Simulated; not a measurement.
Crystal: Ge2W.

```
W Ge
1.0
    -1.66000    1.66000    4.09600
     1.66000   -1.66000    4.09600
     1.66000    1.66000   -4.09600
W Ge
1 2
Cartesian
  0.0000 0.0000 0.0000
  0.0000 0.0000 5.4616
  0.0000 0.0000 2.7304
```

| Item | Value |
| --- | --- |
| Program | unnamed code |
| Task | single point |
| Functional | PBE |
| Potentials or basis | all-electron LAPW, scalar-relativistic |
| Cutoff | 267 eV (chosen from the basis error) |
| Basis error allowed | 0.001 eV/atom |
| k mesh | 11 × 11 × 11 |
| Occupations | fermi-dirac, width 0.05 eV |
| Spin | no spin polarisation |

On this cell: pressure 4.3 GPa; largest force 0.581 eV/Å; band gap on the k mesh none (metal or under the smearing width).

The same run follows on a disturbed copy (atoms moved at random, drawn with an rms of 0.05 Å):

```xyz
3
Lattice="-1.6600 1.6600 4.0960 1.6600 -1.6600 4.0960 1.6600 1.6600 -4.0960" Properties=species:S:1:pos:R:3 pbc="T T T"
W     0.0144    0.0423   -0.0242
Ge   -0.0135    0.0073    5.4369
Ge    0.0128   -0.0004    2.6902
```

Problem. What does the disturbed cell give?

Solution. The energy (extrapolated to zero smearing) moves by +6.4 meV/atom; pressure 4.4 GPa; largest force 0.790 eV/Å; band gap on the k mesh none (metal or under the smearing width).

Forces in eV/Å, atoms in the order of the input:
```
W   -0.115 -0.292 -0.092
Ge   0.206  0.108 -0.671
Ge  -0.091  0.184  0.763
```

Stress tensor (GPa, compression positive):
```
 4.23  0.07 -0.05
 0.07  4.19  0.06
-0.05  0.06  4.65
```

Caveats: the cell's inner coordinates are idealised or old, which leaves forces on the atoms.

The runs don't all hold the same shells in valence.

Of two timed runs behind this (PBE single point; inputs of 3 atoms), the shorter needed 38 s of wall time and the longer 6.7 min, on 2 threads of Arm Neoverse V2. Launch command: `dft run input.yaml --threads 2 --pin off --max-ram 6144MiB --backend cpu --events-out ev --progress --plain --runs-dir out`. The hosts were shared, so the times are rough. The program was a development build.
